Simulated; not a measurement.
# PtTe (TePt-type): the equilibrium volume, part 3 of 4

Aim: the volume at which the pressure of PtTe (TePt-type) vanishes.

DFT r²SCAN, scalar-relativistic, plane waves, PAW (the target; the first runs use scalar-relativistic PBE). Earlier steps stand in the parts before.

## 4. Volume 23.906 Å³/atom, shape and atoms relaxed

The COD entry's cell or inner coordinates are ideal or old and differ from later refinements, so a difference from it is no clean test against experiment.

File input.yaml:

```yaml
crystal:
  lattice:
    - [1.9863342029, 1.1468105867, 6.9962300107]
    - [-1.9863342029, 1.1468105867, 6.9962300107]
    - [0.0, -2.2936211734, 6.9962300108]
  atoms:
    - { symbol: Te, position: [0.594593601, 0.594593601, 0.594593601] }
    - { symbol: Te, position: [0.405406399, 0.405406399, 0.405406399] }
    - { symbol: Pt, position: [0.868963085, 0.868963085, 0.868963085], spin: 0.05 }
    - { symbol: Pt, position: [0.131036915, 0.131036915, 0.131036915], spin: 0.05 }
basis:
  ecutwfc: 500
  ecutrho_ratio: 4
kpoints:
  mp_grid: { grid: [10, 10, 10] }
hamiltonian:
  xc: r2scan
scf:
  occupations: { method: gaussian, width: 0.05 }
output:
  forces: true
  stress: true
  eigenvalues: true
  populations: true
magnetization:
  spin_polarized: true
relax:
  f_tol: 0.01
  max_steps: 40
  cell: { stress_tol: 0.1, fix: [volume] }
```

On the command line:

```console
dft run input.yaml --threads 4 --pin off --max-ram 7168MiB --backend cpu --events-out ev --progress --plain --runs-dir out
```

Output:

```text
Warning: RAYON_NUM_THREADS=4 ignored (pool sized by the plan → 4); use --threads N
basis.fft_grid_basis auto: the FFT boxes are laid along the combinations [[1, 0, -1], [0, 1, -1], [0, 0, 1]] of the cell's own vectors, 3.973, 3.973 and 7.363 Å long. The dense box has 30×30×54 points. Along the cell's own vectors, as sized, it would have 54×54×54, 3.24 times as many. Of the 12 symmetry operations that the crystal satisfies within crystal.symmetry.tolerance (time reversal apart; of a slab, those that keep its plane) the dense box along the cell's own vectors carries 12, and the one as laid loses 8 of those. basis.fft_grid_basis: typed keeps the cell's own vectors: state it where this run's energies or levels are differenced outside the engine with another run's, or held beside a run that keeps those vectors.
Engine: dft, aarch64-unknown-linux-gnu
Pseudopotentials: kind: paw
Pseudopotential: Te, paw, valence charge 16, recommended cutoff 500 eV (meta_gga), Te.paw
Pseudopotential: Pt, paw, valence charge 18, recommended cutoff 500 eV (meta_gga), Pt.paw
Functional definition: r2SCAN
  parameter k0 = 0.174
  parameter k1 = 0.065
  parameter a1 = 4.9479
  exchange = r2scan_x(k0 = k0, k1 = k1, a1 = a1)
  correlation = r2scan_c
Crystal: 4 atoms, lattice volume = 95.622 Å³
Basis set: ecut = 500 eV, 2449 PW (Γ), FFT grids on a1−a3, a2−a3, a3, exchange–correlation on 120×120×216 points (64 copies of the dense FFT grid, shifted against one another)
Bands: 41, of which v1, the nominal top of the filled ones, is band 34 counted from 1 (33 counted from 0)
Symmetry: 12 space group operations
Space group: R-3m (ITA 166), of the structure as read, at distance tolerance 4.6e-5 Å
Magnetic group: BNS 166.97 (UNI 1327), of the structure as read, at distance tolerance 4.6e-5 Å
k-points: 116 of 1000
Non-local potential: Te, projectors of the file, l = 0: 2, l = 1: 2, l = 2: 2, l = 3: 2
Non-local potential: Pt, projectors of the file, l = 0: 3, l = 1: 2, l = 2: 2, l = 3: 1
PAW form: soft (Blöchl's): semilocal exchange-correlation on the pseudo side does not see the compensation charge
PAW frozen core: Te, regenerated for the run's functional (the file was generated under x = pbe(κ = 0.804, μ = 0.2195149727645171), c = pbe(β = 0.06672455060314922))
PAW frozen core: Pt, regenerated for the run's functional (the file was generated under x = pbe(κ = 0.804, μ = 0.2195149727645171), c = pbe(β = 0.06672455060314922))
PAW one-centre angular grid: Te, 590 points (default); XC on 160 Gauss nodes
PAW one-centre angular grid: Pt, 590 points (default); XC on 160 Gauss nodes
Initial density: superposition of atomic densities (chi_scale 0.1, normalization cell)
Starting moments: Σ|m| = 0.1 μB on 2 of 4 sites
Initial wavefunctions: pseudopotential atomic-orbital guess
Functional: x = r2scan, c = r2scan; τ floored in thin density (d = 2e-4 eV/Å³)
iter 1 solved again at ethr=1.58e-3 eV; its pass at ethr=3.10e-3 eV (dr2=1.08e0 eV) is discarded
SCF iter   1: F=—  HF=-39064.837613 eV  |F-HF|=—  |Δ(HF+E_count)|=         —  Δρ=2.32e-2 (↑2.32e-2 ↓2.24e-2)  dr2=1.28e0  dr2_τ=1.65e-2  dr2_m=7.19e-4  M=0.030 μB ∫|m|=0.036 μB  β_m=0.43  ethr=1.58e-3  ⟨swp⟩=2.0  Hψ=53559  notcnv=0
Mixer restart at iter 1: flushing history
preconditioner: auto → Kerker (q_TF=auto, 2.578 Å⁻¹)  [metal: Δε(μ)=0.002 eV  Ē_g=9.050 eV  σ=0.050 eV  W_gap=0.03  n_scr=28 (ndim 8)  ℏωp=21.5 eV  f_vac=0.021  D(μ)=2.39/eV (n_scr^D=16)]
spin=Collinear: Kerker preconditioning applied to the charge; magnetization (m = ρ↑ − ρ↓) channel mixes plain (no charge-response kernel on spin).
SCF iter   2: F=—  HF=-39064.605865 eV  |F-HF|=—  |Δ(HF+E_count)|=   2.32e-1  Δρ=1.52e-2 (↑1.52e-2 ↓1.49e-2)  dr2=5.67e-1  dr2_τ=1.25e-2  dr2_m=3.37e-4  M=0.020 μB ∫|m|=0.026 μB  β_m=0.41  ethr=1.58e-3  ⟨swp⟩=2.0  Hψ=14316  notcnv=0  κ⁻¹=1.0e0(r=1)
SCF iter   3: F=—  HF=-39064.690692 eV  |F-HF|=—  |Δ(HF+E_count)|=   8.48e-2  Δρ=9.98e-3 (↑9.98e-3 ↓9.81e-3)  dr2=3.05e-1  dr2_τ=2.82e-3  dr2_m=1.06e-4  M=0.012 μB ∫|m|=0.019 μB  β_m=0.30  ethr=8.34e-4  ⟨swp⟩=2.0  Hψ=11451  notcnv=0  defer=137  κ⁻¹=1.0e-1(r=2)
SCF iter   4: F=—  HF=-39064.753583 eV  |F-HF|=—  |Δ(HF+E_count)|=   6.29e-2  Δρ=2.38e-3 (↑2.38e-3 ↓2.32e-3)  dr2=7.45e-2  dr2_τ=2.12e-4  dr2_m=8.63e-6  M=-0.000 μB ∫|m|=0.005 μB  β_m=0.34  ethr=4.49e-4  ⟨swp⟩=2.2  Hψ=14017  notcnv=0  defer=218  κ⁻¹=1.8e-2(r=3)
SCF iter   5: F=—  HF=-39064.747474 eV  |F-HF|=—  |Δ(HF+E_count)|=         —  Δρ=1.97e-3 (↑1.97e-3 ↓1.95e-3)  dr2=2.76e-2  dr2_τ=2.88e-4  dr2_m=1.45e-5  M=-0.002 μB ∫|m|=0.002 μB  β_m=0.35  ethr=1.10e-4  ⟨swp⟩=2.0  Hψ=11635  notcnv=0  defer=522
Mixer restart at iter 5: flushing history
SCF iter   6: F=—  HF=-39064.746979 eV  |F-HF|=—  |Δ(HF+E_count)|=   4.95e-4  Δρ=1.44e-3 (↑1.44e-3 ↓1.43e-3)  dr2=1.76e-2  dr2_τ=6.64e-5  dr2_m=6.82e-6  M=-0.002 μB ∫|m|=0.002 μB  β_m=0.30  ethr=4.06e-5  ⟨swp⟩=1.0  Hψ=9608  notcnv=0  defer=522  κ⁻¹=1.0e0(r=1)
SCF iter   7: F=—  HF=-39064.747350 eV  |F-HF|=—  |Δ(HF+E_count)|=   3.70e-4  Δρ=5.96e-4 (↑5.96e-4 ↓5.85e-4)  dr2=4.40e-3  dr2_τ=6.37e-6  dr2_m=1.10e-7  M=-0.000 μB ∫|m|=0.000 μB  β_m=0.34  ethr=2.59e-5  ⟨swp⟩=2.1  Hψ=10838  notcnv=0  defer=556  κ⁻¹=3.6e-2(r=2)
SCF iter   8: F=—  HF=-39064.747558 eV  |F-HF|=—  |Δ(HF+E_count)|=   2.08e-4  Δρ=5.28e-4 (↑5.28e-4 ↓5.10e-4)  dr2=2.25e-3  dr2_τ=5.57e-6  dr2_m=6.16e-7  M=0.000 μB ∫|m|=0.000 μB  β_m=0.36  ethr=6.47e-6  ⟨swp⟩=1.0  Hψ=9592  notcnv=0  defer=556  κ⁻¹=1.7e-2(r=3)
SCF iter   9: F=—  HF=-39064.747330 eV  |F-HF|=—  |Δ(HF+E_count)|=   2.28e-4  Δρ=3.24e-4 (↑3.15e-4 ↓3.24e-4)  dr2=1.55e-4  dr2_τ=4.46e-6  dr2_m=2.59e-7  M=0.000 μB ∫|m|=0.000 μB  β_m=0.34  ethr=3.31e-6  ⟨swp⟩=2.0  Hψ=12713  notcnv=0  defer=562  κ⁻¹=2.4e-4(r=4)
SCF iter  10: F=—  HF=-39064.747449 eV  |F-HF|=—  |Δ(HF+E_count)|=   1.19e-4  Δρ=1.43e-4 (↑1.38e-4 ↓1.43e-4)  dr2=3.69e-5  dr2_τ=6.02e-7  dr2_m=4.03e-8  M=0.000 μB ∫|m|=0.000 μB  β_m=0.39  ethr=2.28e-7  ⟨swp⟩=2.8  Hψ=16234  notcnv=0  defer=565  κ⁻¹=1.1e-4(r=5)
SCF iter  11: F=—  HF=-39064.747475 eV  |F-HF|=—  |Δ(HF+E_count)|=   2.55e-5  Δρ=6.42e-5 (↑6.30e-5 ↓6.42e-5)  dr2=1.13e-5  dr2_τ=1.18e-7  dr2_m=2.09e-9  M=0.000 μB ∫|m|=0.000 μB  β_m=0.30  ethr=5.43e-8  ⟨swp⟩=2.5  Hψ=14540  notcnv=0  defer=566  κ⁻¹=8.1e-5(r=6)
SCF iter  12: F=—  HF=-39064.747477 eV  |F-HF|=—  |Δ(HF+E_count)|=   2.36e-6  Δρ=3.04e-5 (↑3.04e-5 ↓3.04e-5)  dr2=3.26e-6  dr2_τ=3.76e-8  dr2_m=6.37e-10  M=0.000 μB ∫|m|=0.000 μB  β_m=0.34  ethr=1.67e-8  ⟨swp⟩=2.4  Hψ=12707  notcnv=0  defer=566  κ⁻¹=3.7e-5(r=7)
SCF iter  13: F=—  HF=-39064.747479 eV  |F-HF|=—  |Δ(HF+E_count)|=   2.16e-6  Δρ=1.36e-5 (↑1.32e-5 ↓1.36e-5)  dr2=7.41e-7  dr2_τ=3.68e-9  dr2_m=5.06e-10  M=-0.000 μB ∫|m|=0.000 μB  β_m=0.69  ethr=4.80e-9  ⟨swp⟩=2.0  Hψ=16888  notcnv=0  defer=566  κ⁻¹=2.8e-6(r=8)
SCF iter  14: F=—  HF=-39064.747479 eV  |F-HF|=—  |Δ(HF+E_count)|=   1.96e-7  Δρ=6.22e-6 (↑6.19e-6 ↓6.22e-6)  dr2=1.84e-7  dr2_τ=1.19e-9  dr2_m=1.60e-11  M=-0.000 μB ∫|m|=0.000 μB  β_m=0.31  ethr=1.09e-9  ⟨swp⟩=2.0  Hψ=15495  notcnv=0  defer=566  κ⁻¹=1.2e-6(r=8)
SCF iter  15: F=-39064.747479 eV  HF=-39064.747479 eV  |F-HF|=5.49e-8  |Δ(HF+E_count)|=   3.42e-8  Δρ=3.87e-6 (↑3.87e-6 ↓3.84e-6)  dr2=4.37e-8  dr2_τ=3.95e-10  dr2_m=5.17e-11  M=-0.000 μB ∫|m|=0.000 μB  ethr=1.47e-10  ⟨swp⟩=8.3  Hψ=40932  notcnv=0
WARN: the starting moments were not kept: the SCF closed with an absolute magnetisation of 1.0e-5 μB, where they sum to 0.1 μB in size (2 sites). That is at most 0.1 of that sum. Measured as dr2_m measures the in/out step, that magnetisation stands 5.7e-12 eV from none, at or under the dr2_threshold of 1.0e-7 eV: it is no larger than a step whose dr2_m would equal this threshold. The system may hold no moment; this SCF shows only that its start led to no more than that. To try another start: raise the starting moments (crystal.atoms[].spin, magnetization.per_species, magnetization.initial_magnetization, or on a non-collinear deck that types none of these the spinor_matrix: blocks that start its atoms; where the total moment is fixed, keep their sum and leave initial_magnetization as it is; typed ones take the place of any that the run laid by itself, positive ones on a crystal's lanthanoids without a Hubbard term where scf.initial_density.shell_occupations: [] is typed) or, if the notice of its spin-set hold's release reads "site moments contracting" or "site moments show no strong build", lengthen the hold (scf.mixing.spin_hold: { on: { confirm: 4 } }). Each may lead to a state that holds a moment. A second SCF, from the converged charge density, with the starting moments and any scf.initial_density.shell_occupations laid on it anew, would have followed, and was not run: the deck does not ask for one (magnetization.retry_lost_moments is false, the default). To let it run, set magnetization.retry_lost_moments: true and run the deck again, where that key's refused combinations let it; where memory then withholds it, that run's warning says so.
SCF 1 converged in 15 iterations: F = -39064.747479 eV  dr2 = 4.37e-8
relax step   1: F+E_penalty+E_count = -39064.74747900 eV  Δ(F+E_penalty+E_count) = +0.000e0 eV  max|allowed force component| = 5.676e-2 eV/Å  Δτ_max = 0.0000 Å  P = -0.159 GPa  Ω = 95.622 Å³  fix = [volume]  reactions: volume -0.159 GPa  (15 SCF iters, dr2 threshold 1.00e-7 eV, accepted)
[... 18 lines left out ...]
relax step   2: F+E_penalty+E_count = -39064.74475086 eV  Δ(F+E_penalty+E_count) = +2.728e-3 eV  max|allowed force component| = 1.530e-1 eV/Å  Δτ_max = 0.0264 Å  P = -1.313 GPa  Ω = 95.622 Å³  energy of the carried Pulay correction = -1.119e-17 eV  fix = [volume]  (10 SCF iters, dr2 threshold 2.01e-7 eV, rejected (line search))
[... 19 lines left out ...]
relax step   3: F+E_penalty+E_count = -39064.74798120 eV  Δ(F+E_penalty+E_count) = -5.022e-4 eV  max|allowed force component| = 8.188e-3 eV/Å  Δτ_max = 0.0067 Å  P = -0.512 GPa  Ω = 95.622 Å³  energy of the carried Pulay correction = -1.119e-17 eV  fix = [volume]  reactions: volume -0.512 GPa  (14 SCF iters, accepted)
[... 18 lines left out ...]
relax step   4: F+E_penalty+E_count = -39064.74798256 eV  Δ(F+E_penalty+E_count) = -1.359e-6 eV  max|allowed force component| = 8.184e-3 eV/Å  Δτ_max = 0.0000 Å  P = -0.512 GPa  Ω = 95.622 Å³  fix = [volume]  reactions: volume -0.512 GPa  stress off target by 2.83e-2 GPa on what of the cell is left free  SCF on the basis re-selected at this cell (its energy is not comparable with the rows above)  (12 SCF iters)
basis re-selected at this cell: Δ(F+E_penalty+E_count) = -1.359e-6 eV, ΔP = -0.000 GPa vs the last step (what re-selecting the basis moved, of the pressure what is left beyond the Pulay correction that the steps carried, after the strain that the cell walked since its last selection, with what the two solves' SCF thresholds leave and, on support functions, any second-order correction that the steps lacked; it is no measure of the basis error at this ecutwfc). This SCF's stress stands 2.83e-2 GPa from its target on what of the cell is left free (relax.cell.stress_tol is 1.00e-1 GPa) and its largest allowed force component is 8.18e-3 eV/Å (relax.f_tol is 1.00e-2 eV/Å): within both
SCF converged after 12 iterations
Stability not checked: this state was not tested for a lower state beside it, because the mixer in use, unlike msr1, does not test its closes by its own steps (another_mixer; see scf.mixing.algorithm and scf.lower_state_search)
Magnetization: -0.0000 μB (34.0000 up, 34.0000 down)
Absolute magnetization: 0.0000 μB (∫|ρ↑−ρ↓|, with the PAW one-centre terms)
Spin contamination: 0.0000 ħ² per cell (⟨S²⟩ above its minimum at these occupations)
Per-site moments (μB) at R_I (Å): [(-2.7755163837971474e-10, 1.0763215526843426), (-2.775515772012618e-10, 1.0763215526843415), (9.768269498848503e-13, 1.0763215526843426), (9.767809617794756e-13, 1.0763215526843415)]
Free energy (F): -39064.747983 eV
Harris-Foulkes:  -39064.747983 eV  (|F-HF|=0.00e0)
Internal energy: -39064.745557 eV  (E = F + TS)
E sigma→0 (E₀):  -39064.746770 eV
Entropy (-TS):   -0.002425 eV (-0.606 meV/atom)
Fermi energy:    13.372395 eV
--- Per-component energies (eV) ---
  E_band       = -1052.640440
  E_kinetic    = 1638.351746
  E_local      = -7588.804917  (includes V_loc(G=0)·N_el)
  E_nonlocal   = -217.628368
  E_hartree    = 3669.536704
  E_xc         = -731.289463
  E_vxc        = -900.112167  (∫ρ·V_xc dr)
  E_paw        = -28334.066056  (= ΣΔE_a)
  E_vpaw       = -1380.781288  (= ΣTr[D̂ρ^β])
  E_aug_tail   = 0.000238  (compensation charges beyond the density's cutoff)
  E_vtau       = 57.261192  (kinetic-family band-sum trace: ∫τ·v_τ [+ j·A + Jᵃ·Aᵃ] dr)
  E_ewald      = -7500.952164
  E_core_change = 0.106722  (= ΣΔE_core)
  E_smearing   = -0.002425  (= −TS)
  E_closure    = -0.000000  (closes the sum)
  Σ components = -39064.747983   (vs F -39064.747983, Δ=0.00e0)
--- Forces (eV/Å), atoms counted from 1 ---
  atom   1  Te     0.00000000     0.00000000     0.00191604
  atom   2  Te    -0.00000000    -0.00000000    -0.00191604
  atom   3  Pt     0.00000000    -0.00000000    -0.00818427
  atom   4  Pt     0.00000000     0.00000000     0.00818427
  max |Σ_I F_I| component: 3.47e-18 eV/Å
--- Stress (GPa, compression-positive) ---
       -0.498136      -0.000000      -0.000000
       -0.000000      -0.498136      -0.000000
       -0.000000      -0.000000      -0.540594
  P = ⅓ Tr σ = -0.5123 GPa (-5.123 kbar)
--- Band table (eV; the first three rows and the last of 232) ---
  k-point 0 ↑: bands = ["-87.0937", "-87.0714", "-40.8329", "-40.8329", "-40.7026", "-40.7026", "-40.6679", "-40.5634", "-24.8560", "-24.8560", "-24.8547", "-24.8547", "-24.8192", "-24.8192", "-24.8176", "-24.8176", "-24.8049", "-24.8022", "-0.1341", "1.1400", "6.6643", "7.8026", "7.8026", "8.4596", "8.4596", "8.7519", "10.2635", "10.2635", "11.2630", "11.2630", "11.5509", "13.9155", "14.2435", "14.2435", "14.7393", "16.2264", "16.2264", "18.4670", "19.7275", "20.1944", "20.1944"]
[... 3 lines left out ...]
--- Relaxed structure (3 steps of the walk, 2 accepted, 1 SCFs on fresh bases) ---
  F+E_penalty+E_count = -39064.74798256 eV   max|allowed force component| = 8.184e-3 eV/Å   (the final SCF, on the basis selected at the relaxed cell)
  cell:  # Å, volume = 95.6223 Å³
    - [1.9884551866151876, 1.1480351373652464, 6.981312926994127]
    - [-1.9884551866151876, 1.1480351373652464, 6.981312926994127]
    - [-9.145540345809708e-34, -2.296070274426113, 6.98131292704418]
  atoms:
    - { symbol: Te, position: [0.5949118011380669, 0.5949118011380669, 0.5949118011380667] }
    - { symbol: Te, position: [0.4050881988619333, 0.4050881988619333, 0.4050881988619333] }
    - { symbol: Pt, position: [0.8690640739349599, 0.8690640739349599, 0.8690640739349598] }
    - { symbol: Pt, position: [0.13093592606503995, 0.13093592606503995, 0.13093592606503995] }
--- Löwdin populations: 4 sites ---
  site symbol       q [e]    m [muB]
     0     Te     15.9142    -0.0000
     1     Te     15.9142    -0.0000
     2     Pt     17.8855     0.0000
     3     Pt     17.8855     0.0000
  spilling = 0.005891 (of n_electrons = 68.000000)
```

Run time: 2.6 min. Hardware: 4 threads of Arm Neoverse V2, shared host; peak memory 1.2 GiB.

How the relaxation went:

```
step  energy from step 1 (meV/atom)  largest force component (eV/Å)  pressure (GPa)  volume (Å³/atom)
   1                            0.0                           0.057           -0.16            23.906
   2                            0.7                           0.153           -1.31            23.906
   3                           -0.1                           0.008           -0.51            23.906
   4                           -0.1                           0.008           -0.51            23.906
```

Step 1 is the start. Step 2 was tried and not accepted. Step 4 repeats the geometry before it on a plane-wave basis chosen anew for the final cell, which leaves the energy as it was. The run keeps the 12 symmetry operations that it found, so it can't reach a distortion that breaks them.

This gives: volume 23.906 Å³/atom, pressure -0.51 GPa, metallic, no moment left.

(Continued in part 4 of 4.)
